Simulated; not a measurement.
**CH9NSiSn: one molecule under many settings**

Aim: run CH9NSiSn under a spread of inputs, and see what each costs and gives.

Computed with an electronic-structure code, Gaussian basis. Level: the settings change from run to run.

## Step 1: The molecule

The structure was relaxed beforehand with PBE0-D4 in a triple-zeta def2 set. Sn takes a core potential in def2 sets; no spin-orbit term is included.

SMILES `[CH3][SnH2][NH][SiH3]`, 13 atoms, charge 0, spin multiplicity 1.

Atoms are counted from 1 here; the program's logs count them from 0.

Bond lengths: C1–Sn2 2.132 Å, C1–H5 1.090 Å, C1–H6 1.090 Å, C1–H7 1.090 Å, Sn2–N3 2.032 Å, Sn2–H8 1.710 Å, Sn2–H9 1.713 Å, N3–Si4 1.710 Å, N3–H10 1.009 Å, Si4–H11 1.490 Å, Si4–H12 1.492 Å, Si4–H13 1.493 Å. Angles: Sn2–C1–H5 109.6°, Sn2–C1–H6 109.3°, Sn2–C1–H7 110.6°, H5–C1–H6 109.1°, H5–C1–H7 109.3°, H6–C1–H7 109.0°, C1–Sn2–N3 107.4°, C1–Sn2–H8 113.2°, C1–Sn2–H9 111.2°, N3–Sn2–H8 104.9°, N3–Sn2–H9 108.9°, H8–Sn2–H9 110.9°, Sn2–N3–Si4 126.4°, Sn2–N3–H10 114.7°, Si4–N3–H10 118.3°, N3–Si4–H11 106.5°, N3–Si4–H12 113.0°, N3–Si4–H13 114.1° and more.

## Step 2: LC-wPBE/def2-TZVPP

Set apart from the defaults: unrestricted orbitals.

in.yaml reads:

```yaml
crystal:
  periodic: [false, false, false]
  atoms:
    - {symbol: C, position_ang: [-0.986468, 1.615322, -0.972917]}
    - {symbol: Sn, position_ang: [0.098432, -0.177164, -1.366346]}
    - {symbol: N, position_ang: [0.086143, -1.282342, 0.338994]}
    - {symbol: Si, position_ang: [0.718546, -0.814132, 1.857286]}
    - {symbol: H, position_ang: [-2.013563, 1.368578, -0.704785]}
    - {symbol: H, position_ang: [-0.518448, 2.144664, -0.142664]}
    - {symbol: H, position_ang: [-0.988531, 2.262440, -1.850543]}
    - {symbol: H, position_ang: [-0.647949, -1.171494, -2.540312]}
    - {symbol: H, position_ang: [1.721207, 0.162688, -1.797173]}
    - {symbol: H, position_ang: [-0.207957, -2.239743, 0.218500]}
    - {symbol: H, position_ang: [1.085661, 0.625333, 1.738101]}
    - {symbol: H, position_ang: [-0.265601, -0.960043, 2.968671]}
    - {symbol: H, position_ang: [1.938928, -1.569106, 2.267886]}
basis:
  gaussian: {orbitals: def2-TZVPP}
magnetization: {spin_polarized: true, initial_magnetization: 0}
hamiltonian: {xc: {name: LC-wPBE}}
```

Command:

```sh
> dft run in.yaml --threads 4 --pin off --events-out ev --progress --plain --max-ram 10444MiB
```

What it wrote:

```text
Functional definition: LC-wPBE
  name "LC-wPBE"
  cite "Vydrov & Scuseria, J. Chem. Phys. 125, 234109 (2006) doi:10.1063/1.2409292"
  cite "Heyd & Scuseria, J. Chem. Phys. 120, 7274 (2004) doi:10.1063/1.1668634"
  cite "Ernzerhof & Perdew, J. Chem. Phys. 109, 3313 (1998) doi:10.1063/1.476928"
  cite "Perdew, Burke & Ernzerhof, Phys. Rev. Lett. 77, 3865 (1996) doi:10.1103/PhysRevLett.77.3865"
  parent pbe
  parameter omega = 0.4/bohr
  exchange = pbe_x_sr(omega) + exact_x_lr(omega)
  correlation = pbe_c
1542 factors; their error is unknown
536 factors; integrals over basis functions are off by at most 2.6e-5 eV
mean field evaluation 1: about -16374.3679 eV, gradient 4.4e1 eV
mean field evaluation 2: about -16374.3825 eV, gradient 4.3e1 eV
mean field evaluation 4: about -16381.7477 eV, gradient 2.0e0 eV
mean field evaluation 8: about -16381.7675 eV, gradient 8.8e-2 eV
mean field evaluation 16: about -16381.7369 eV, gradient 5.5e-5 eV
mean field -16381.73689773 eV, -602.0177270515 hartree, gradient 5.5e-5 eV, S^2 0.000000; 0 other end points of the search recorded, 0 dependent functions left out
reference -16381.73689774 eV, -602.0177270518 hartree; 29, 29 occupied and 251, 251 virtual orbitals, 1542 factors
Total energy: -16381.73689774 eV, -602.0177270518 hartree
```

Wall time 6 s (4 threads of Arm Neoverse V1, shared host); peak memory 0.72 GiB.

⟨S²⟩ 0.000.

## Step 3: MP2/ANO-RCC-VTZP

This run has a grid of angular degree 47, correlated electrons set to all.

in.yaml: that of step 2 with these lines changed.

```diff
@@ -17,4 +17,5 @@
 basis:
-  gaussian: {orbitals: def2-TZVPP}
-magnetization: {spin_polarized: true, initial_magnetization: 0}
-hamiltonian: {xc: {name: LC-wPBE}}
+  gaussian: {orbitals: ANO-RCC-VTZP, final_grid: {core_spheres: 20, valence_spheres: 16, degree: 47}}
+hamiltonian: {xc: {name: HF}}
+correlation: {method: mp2, electrons: all}
+output: {forces: true}
```

Launched as before.

What it wrote:

```text
Functional definition: HF
  name "HF"
  cite "Fock, Z. Phys. 61, 126 (1930) doi:10.1007/BF01340294"
  parent pbe
  exchange = exact_x
  correlation = 0
1795 factors; integrals over basis functions are off by at most 1.1e-3 eV
mean field evaluation 1: about -178527.3150 eV, gradient 4.5e1 eV
mean field evaluation 2: about -178527.4070 eV, gradient 4.5e1 eV
mean field evaluation 4: about -178532.1390 eV, gradient 4.6e0 eV
mean field evaluation 8: about -178532.2122 eV, gradient 2.7e-4 eV
mean field -178532.21221324 eV, -6560.9377853569 hartree, gradient 5.1e-6 eV, S^2 0.000000; 0 other end points of the search recorded, 0 dependent functions left out
reference -178532.21221324 eV, -6560.9377853569 hartree; 43, 43 occupied and 245, 245 virtual orbitals, 1795 factors
second order -38.17399172 eV of doubles, -0.00000000 eV of singles
the calculation of the forces begins
Total energy: -178570.38620497 eV, -6562.3406536774 hartree
Relativity: scalar
Atom 0 at    -0.986468     1.615322    -0.972917 Å, force     0.118222    -0.222643    -0.029240 eV/Å
Atom 1 at     0.098432    -0.177164    -1.366346 Å, force    -0.021140     0.015819     0.059745 eV/Å
Atom 2 at     0.086143    -1.282342     0.338994 Å, force     0.004319     0.198749    -0.250997 eV/Å
Atom 3 at     0.718546    -0.814132     1.857286 Å, force     0.133678     0.146121     0.260659 eV/Å
Atom 4 at    -2.013563     1.368578    -0.704785 Å, force     0.207089    -0.010992    -0.068445 eV/Å
Atom 5 at    -0.518448     2.144664    -0.142664 Å, force    -0.043801    -0.126248    -0.161655 eV/Å
Atom 6 at    -0.988531     2.262440    -1.850543 Å, force     0.032040    -0.168573     0.141939 eV/Å
Atom 7 at    -0.647949    -1.171494    -2.540312 Å, force     0.210410     0.326031     0.361148 eV/Å
Atom 8 at     1.721207     0.162688    -1.797173 Å, force    -0.481002    -0.076743     0.152728 eV/Å
Atom 9 at    -0.207957    -2.239743     0.218500 Å, force    -0.011784     0.041818    -0.068259 eV/Å
Atom 10 at     1.085661     0.625333     1.738101 Å, force    -0.086183    -0.301017    -0.031311 eV/Å
Atom 11 at    -0.265601    -0.960043     2.968671 Å, force     0.202409     0.023951    -0.255487 eV/Å
Atom 12 at     1.938928    -1.569106     2.267886 Å, force    -0.264257     0.153725    -0.110827 eV/Å
Dipole moment:    -0.160905     0.037193    -0.258769 e Å
```

Run time: 54 s. Hardware: 4 threads of Arm Neoverse V1, shared host; peak memory 1.7 GiB.

Largest force 0.530 eV/Å, dipole 1.47 D.

## Step 4: B97/def2-TZVPP

Set apart from the defaults: atoms shaken by 0.08 Å, a grid of angular degree 47, relativity set to none, high accuracy.

in.yaml reads:

```yaml
crystal:
  periodic: [false, false, false]
  atoms:
    - {symbol: C, position_ang: [-1.082274, 1.514712, -0.937811]}
    - {symbol: Sn, position_ang: [0.044155, -0.309747, -1.383826]}
    - {symbol: N, position_ang: [0.110595, -1.246437, 0.158362]}
    - {symbol: Si, position_ang: [0.885762, -0.891282, 1.838670]}
    - {symbol: H, position_ang: [-2.033621, 1.413461, -0.680671]}
    - {symbol: H, position_ang: [-0.485265, 2.163780, -0.171411]}
    - {symbol: H, position_ang: [-0.964575, 2.223679, -1.935458]}
    - {symbol: H, position_ang: [-0.629656, -1.274995, -2.499521]}
    - {symbol: H, position_ang: [1.690696, -0.004105, -1.774998]}
    - {symbol: H, position_ang: [-0.183439, -2.241472, 0.216817]}
    - {symbol: H, position_ang: [1.013664, 0.565773, 1.713173]}
    - {symbol: H, position_ang: [-0.409507, -0.807727, 3.033988]}
    - {symbol: H, position_ang: [2.051894, -1.737421, 2.185344]}
basis:
  gaussian: {orbitals: def2-TZVPP, final_grid: {core_spheres: 20, valence_spheres: 16, degree: 47}}
hamiltonian: {xc: {name: B97}, pseudopotentials: {relativity: none}}
accuracy: high
output: {forces: true}
```

Same command.

What it wrote:

```text
Functional definition: B97
  name "B97"
  cite "Becke, J. Chem. Phys. 107, 8554 (1997) doi:10.1063/1.475007"
  parameter cx = 0.1943
  parameter cx0 = 0.8094
  parameter cx1 = 0.5073
  parameter cx2 = 0.7481
  parameter css0 = 0.1737
  parameter css1 = 2.3487
  parameter css2 = -2.4868
  parameter cos0 = 0.9454
  parameter cos1 = 0.7471
  parameter cos2 = -4.5961
  exchange = spin_sum(e_x_unif_s*poly(b97_u_x, cx0, cx1, cx2)) + cx*exact_x
  correlation = spin_sum(e_c_pw_same_spin*poly(b97_u_same, css0, css1, css2))
      + integral(e_c_pw_opposite_spin*poly(b97_u_opposite, cos0, cos1, cos2))
5154 factors; integrals over basis functions are off by at most 7.7e-8 eV
mean field evaluation 1: about -16366.9094 eV, gradient 8.3e1 eV
mean field evaluation 2: about -16332.2270 eV, gradient 1.4e2 eV
mean field evaluation 4: about -16380.5182 eV, gradient 1.3e1 eV
mean field evaluation 8: about -16380.9550 eV, gradient 7.3e-1 eV
mean field evaluation 16: about -16380.9560 eV, gradient 1.2e-4 eV
mean field -16380.95599509 eV, -601.9890294086 hartree, gradient 1.5e-8 eV, S^2 0.000000; 0 other end points of the search recorded, 0 dependent functions left out
the calculation of the forces begins
reference -16380.95599845 eV, -601.9890295324 hartree; 29, 29 occupied and 251, 251 virtual orbitals, 5154 factors
Total energy: -16380.95599845 eV, -601.9890295324 hartree
Atom 0 at    -1.082274     1.514712    -0.937811 Å, force     6.331199     3.451820    -2.801899 eV/Å
Atom 1 at     0.044155    -0.309747    -1.383826 Å, force     0.146597     4.571589    -4.315897 eV/Å
Atom 2 at     0.110595    -1.246437     0.158362 Å, force     1.196747    -5.144127     9.051476 eV/Å
Atom 3 at     0.885762    -0.891282     1.838670 Å, force    -4.065288     0.610068    -1.003772 eV/Å
Atom 4 at    -2.033621     1.413461    -0.680671 Å, force    -4.152432    -0.529655     1.089447 eV/Å
Atom 5 at    -0.485265     2.163780    -0.171411 Å, force    -1.126688    -1.360256    -1.014554 eV/Å
Atom 6 at    -0.964575     2.223679    -1.935458 Å, force    -0.663032    -1.741628     2.273183 eV/Å
Atom 7 at    -0.629656    -1.274995    -2.499521 Å, force    -0.712929    -0.816082    -1.149612 eV/Å
Atom 8 at     1.690696    -0.004105    -1.774998 Å, force     0.017809     0.316014    -0.231764 eV/Å
Atom 9 at    -0.183439    -2.241472     0.216817 Å, force     0.137099     1.029017    -0.471499 eV/Å
Atom 10 at     1.013664     0.565773     1.713173 Å, force     0.862817     0.233848     0.101404 eV/Å
Atom 11 at    -0.409507    -0.807727     3.033988 Å, force     2.104757    -0.706855    -1.595366 eV/Å
Atom 12 at     2.051894    -1.737421     2.185344 Å, force    -0.076656     0.086246     0.068854 eV/Å
Dipole moment:     0.047105    -0.188977     0.019996 e Å
```

It took 28 s on 4 threads of Arm Neoverse V1, shared host; peak memory 2.5 GiB.

Largest force 10.480 eV/Å, dipole 0.94 D.

## Step 5: B97/def2-SVP

in.yaml reads:

```yaml
crystal:
  periodic: [false, false, false]
  atoms:
    - {symbol: C, position_ang: [-0.986468, 1.615322, -0.972917]}
    - {symbol: Sn, position_ang: [0.098432, -0.177164, -1.366346]}
    - {symbol: N, position_ang: [0.086143, -1.282342, 0.338994]}
    - {symbol: Si, position_ang: [0.718546, -0.814132, 1.857286]}
    - {symbol: H, position_ang: [-2.013563, 1.368578, -0.704785]}
    - {symbol: H, position_ang: [-0.518448, 2.144664, -0.142664]}
    - {symbol: H, position_ang: [-0.988531, 2.262440, -1.850543]}
    - {symbol: H, position_ang: [-0.647949, -1.171494, -2.540312]}
    - {symbol: H, position_ang: [1.721207, 0.162688, -1.797173]}
    - {symbol: H, position_ang: [-0.207957, -2.239743, 0.218500]}
    - {symbol: H, position_ang: [1.085661, 0.625333, 1.738101]}
    - {symbol: H, position_ang: [-0.265601, -0.960043, 2.968671]}
    - {symbol: H, position_ang: [1.938928, -1.569106, 2.267886]}
basis:
  gaussian: {orbitals: def2-SVP}
hamiltonian: {xc: {name: B97}}
output: {forces: true}
```

Launched as before.

What it wrote:

```text
Functional definition: B97
  name "B97"
  cite "Becke, J. Chem. Phys. 107, 8554 (1997) doi:10.1063/1.475007"
  parameter cx = 0.1943
  parameter cx0 = 0.8094
  parameter cx1 = 0.5073
  parameter cx2 = 0.7481
  parameter css0 = 0.1737
  parameter css1 = 2.3487
  parameter css2 = -2.4868
  parameter cos0 = 0.9454
  parameter cos1 = 0.7471
  parameter cos2 = -4.5961
  exchange = spin_sum(e_x_unif_s*poly(b97_u_x, cx0, cx1, cx2)) + cx*exact_x
  correlation = spin_sum(e_c_pw_same_spin*poly(b97_u_same, css0, css1, css2))
      + integral(e_c_pw_opposite_spin*poly(b97_u_opposite, cos0, cos1, cos2))
1262 factors; integrals over basis functions are off by at most 1.1e-3 eV
mean field evaluation 1: about -16366.3663 eV, gradient 6.9e1 eV
mean field evaluation 2: about -16347.0700 eV, gradient 1.1e2 eV
mean field evaluation 4: about -16376.7692 eV, gradient 7.9e0 eV
mean field evaluation 8: about -16377.0218 eV, gradient 1.9e-1 eV
mean field evaluation 16: about -16377.0219 eV, gradient 1.0e-5 eV
mean field -16377.02191269 eV, -601.8444545471 hartree, gradient 1.0e-5 eV, S^2 0.000000; 0 other end points of the search recorded, 0 dependent functions left out
the calculation of the forces begins
reference -16377.02194180 eV, -601.8444556171 hartree; 29, 29 occupied and 88, 88 virtual orbitals, 1262 factors
Total energy: -16377.02194180 eV, -601.8444556171 hartree
Atom 0 at    -0.986468     1.615322    -0.972917 Å, force     0.005045     0.007857    -0.047234 eV/Å
Atom 1 at     0.098432    -0.177164    -1.366346 Å, force     0.105004     0.050316    -0.421487 eV/Å
Atom 2 at     0.086143    -1.282342     0.338994 Å, force    -0.097871    -0.100918    -0.057013 eV/Å
Atom 3 at     0.718546    -0.814132     1.857286 Å, force     0.161041     0.091180     0.436796 eV/Å
Atom 4 at    -2.013563     1.368578    -0.704785 Å, force    -0.368139    -0.074276     0.095598 eV/Å
Atom 5 at    -0.518448     2.144664    -0.142664 Å, force     0.151509     0.198660     0.288219 eV/Å
Atom 6 at    -0.988531     2.262440    -1.850543 Å, force    -0.011317     0.240148    -0.300160 eV/Å
Atom 7 at    -0.647949    -1.171494    -2.540312 Å, force    -0.075734    -0.097903    -0.126285 eV/Å
Atom 8 at     1.721207     0.162688    -1.797173 Å, force     0.166513     0.036634    -0.071910 eV/Å
Atom 9 at    -0.207957    -2.239743     0.218500 Å, force    -0.129719    -0.404571    -0.039301 eV/Å
Atom 10 at     1.085661     0.625333     1.738101 Å, force     0.044420     0.131660     0.027944 eV/Å
Atom 11 at    -0.265601    -0.960043     2.968671 Å, force    -0.084555    -0.009434     0.141165 eV/Å
Atom 12 at     1.938928    -1.569106     2.267886 Å, force     0.133803    -0.069351     0.073668 eV/Å
Dipole moment:    -0.168277     0.023773    -0.253611 e Å
```

It took 4.1 s on 4 threads of Arm Neoverse V1, shared host.

Largest force 0.474 eV/Å, dipole 1.47 D.

## Step 6: B2GP-PLYP/def2-TZVP

Options: the search for lower states set to light.

in.yaml: that of step 5 with these lines changed.

```diff
@@ -17,4 +17,5 @@
 basis:
-  gaussian: {orbitals: def2-SVP}
-hamiltonian: {xc: {name: B97}}
+  gaussian: {orbitals: def2-TZVP}
+hamiltonian: {xc: {name: B2GP-PLYP}}
+scf: {lower_state_search: light}
 output: {forces: true}
```

Same command.

What it wrote:

```text
Functional definition: B2GP-PLYP
  name "B2GP-PLYP"
  cite "Karton, Tarnopolsky, Lamère, Schatz & Martin, J. Phys. Chem. A 112, 12868 (2008) doi:10.1021/jp801805p"
  cite "Becke, Phys. Rev. A 38, 3098 (1988) doi:10.1103/PhysRevA.38.3098"
  cite "Lee, Yang & Parr, Phys. Rev. B 37, 785 (1988) doi:10.1103/PhysRevB.37.785"
  parameter a = 0.65
  parameter c = 0.36
  exchange = (1 - a)*b88_x + a*exact_x
  correlation = (1 - c)*lyp_c + c*(mp2_os + mp2_ss)
1535 factors; integrals over basis functions are off by at most 1.1e-3 eV
mean field evaluation 1: about -16353.4327 eV, gradient 5.8e1 eV
mean field evaluation 2: about -16353.5429 eV, gradient 5.8e1 eV
mean field evaluation 4: about -16360.3133 eV, gradient 6.4e0 eV
mean field evaluation 8: about -16360.4075 eV, gradient 3.9e-1 eV
mean field evaluation 16: about -16360.4079 eV, gradient 8.8e-5 eV
mean field -16360.40785555 eV, -601.2338992089 hartree, gradient 6.8e-6 eV, S^2 0.000000; 0 other end points of the search recorded, 0 dependent functions left out
11 core orbitals not correlated: weight in the atoms' cores, before any rotation towards them, 1.000 or more for the frozen orbitals, at most 0.000 for the correlated occupied ones
reference -16360.40801119 eV, -601.2339049284 hartree; 18, 18 occupied and 174, 174 virtual orbitals, 1535 factors
second order -25.97478861 eV of doubles, -0.00000000 eV of singles
the calculation of the forces begins
Total energy: -16369.75893509 eV, -601.5775450434 hartree
Atom 0 at    -0.986468     1.615322    -0.972917 Å, force    -0.041504     0.081559     0.012579 eV/Å
Atom 1 at     0.098432    -0.177164    -1.366346 Å, force     0.049649    -0.045763    -0.132910 eV/Å
Atom 2 at     0.086143    -1.282342     0.338994 Å, force    -0.011740    -0.027941    -0.037315 eV/Å
Atom 3 at     0.718546    -0.814132     1.857286 Å, force     0.094695     0.061910     0.246080 eV/Å
Atom 4 at    -2.013563     1.368578    -0.704785 Å, force     0.095995     0.029147    -0.027853 eV/Å
Atom 5 at    -0.518448     2.144664    -0.142664 Å, force    -0.051284    -0.045908    -0.085645 eV/Å
Atom 6 at    -0.988531     2.262440    -1.850543 Å, force    -0.006633    -0.054797     0.084707 eV/Å
Atom 7 at    -0.647949    -1.171494    -2.540312 Å, force     0.056474     0.074710     0.079384 eV/Å
Atom 8 at     1.721207     0.162688    -1.797173 Å, force    -0.117504    -0.022290     0.024612 eV/Å
Atom 9 at    -0.207957    -2.239743     0.218500 Å, force     0.002456     0.018922     0.002492 eV/Å
Atom 10 at     1.085661     0.625333     1.738101 Å, force    -0.042828    -0.167734     0.009975 eV/Å
Atom 11 at    -0.265601    -0.960043     2.968671 Å, force     0.120057     0.011934    -0.130040 eV/Å
Atom 12 at     1.938928    -1.569106     2.267886 Å, force    -0.147833     0.086252    -0.046065 eV/Å
Dipole moment:    -0.161185     0.018027    -0.253205 e Å
```

Run time: 12 s. Hardware: 4 threads of Arm Neoverse V1, shared host; peak memory 0.7 GiB.

Largest force 0.271 eV/Å, dipole 1.44 D.

## Step 7: PBE-QIDH/def2-TZVP

This run has charge -1, multiplicity 2, atoms shaken by 0.03 Å, the search for lower states set to light.

in.yaml reads:

```yaml
crystal:
  periodic: [false, false, false]
  atoms:
    - {symbol: C, position_ang: [-0.987548, 1.613042, -0.975906]}
    - {symbol: Sn, position_ang: [0.090143, -0.125453, -1.415726]}
    - {symbol: N, position_ang: [0.074257, -1.292630, 0.280035]}
    - {symbol: Si, position_ang: [0.700768, -0.817132, 1.878009]}
    - {symbol: H, position_ang: [-2.004770, 1.369550, -0.671932]}
    - {symbol: H, position_ang: [-0.493731, 2.170865, -0.136595]}
    - {symbol: H, position_ang: [-0.984283, 2.306424, -1.840414]}
    - {symbol: H, position_ang: [-0.594075, -1.178937, -2.549329]}
    - {symbol: H, position_ang: [1.753061, 0.166872, -1.807324]}
    - {symbol: H, position_ang: [-0.229094, -2.197332, 0.209048]}
    - {symbol: H, position_ang: [1.084151, 0.618184, 1.751237]}
    - {symbol: H, position_ang: [-0.270789, -0.956531, 2.951322]}
    - {symbol: H, position_ang: [1.926465, -1.563668, 2.304515]}
basis:
  gaussian: {orbitals: def2-TZVP}
total_charge: -1
magnetization: {spin_polarized: true, initial_magnetization: 1}
hamiltonian: {xc: {name: PBE-QIDH}}
scf: {lower_state_search: light}
```

Same command.

What it wrote:

```text
Functional definition: PBE-QIDH
  name "PBE-QIDH"
  cite "Brémond, Sancho-García, Pérez-Jiménez & Adamo, J. Chem. Phys. 141, 031101 (2014) doi:10.1063/1.4890314"
  cite "Perdew, Burke & Ernzerhof, Phys. Rev. Lett. 77, 3865 (1996) doi:10.1103/PhysRevLett.77.3865"
  parameter a = 3^(-1/3)
  parameter c = 1/3
  exchange = (1 - a)*pbe_x + a*exact_x
  correlation = (1 - c)*pbe_c + c*(mp2_os + mp2_ss)
1537 factors; integrals over basis functions are off by at most 1.1e-3 eV
mean field evaluation 1: about -16355.7758 eV, gradient 2.7e1 eV
mean field evaluation 2: about -16355.9193 eV, gradient 2.7e1 eV
mean field evaluation 4: about -16359.2993 eV, gradient 3.7e0 eV
mean field evaluation 8: about -16359.4537 eV, gradient 7.0e-1 eV
mean field evaluation 16: about -16359.5807 eV, gradient 1.2e-1 eV
mean field evaluation 32: about -16359.5844 eV, gradient 7.5e-4 eV
mean field -16359.58437678 eV, -601.2036369220 hartree, gradient 6.8e-6 eV, S^2 0.753874; 4 other end points of the search recorded, 0 dependent functions left out
11 core orbitals not correlated: weight in the atoms' cores, before any rotation towards them, 1.000 or more for the frozen orbitals, at most 0.000 for the correlated occupied ones
reference -16359.58439660 eV, -601.2036376506 hartree; 19, 18 occupied and 173, 174 virtual orbitals, 1537 factors
second order -26.34247176 eV of doubles, -0.00000000 eV of singles
Total energy: -16368.36522052 eV, -601.5263269777 hartree
```

Wall time 15 s (4 threads of Arm Neoverse V1, shared host); peak memory 0.73 GiB.

⟨S²⟩ 0.754.

(Continued in part 2 of 2.)
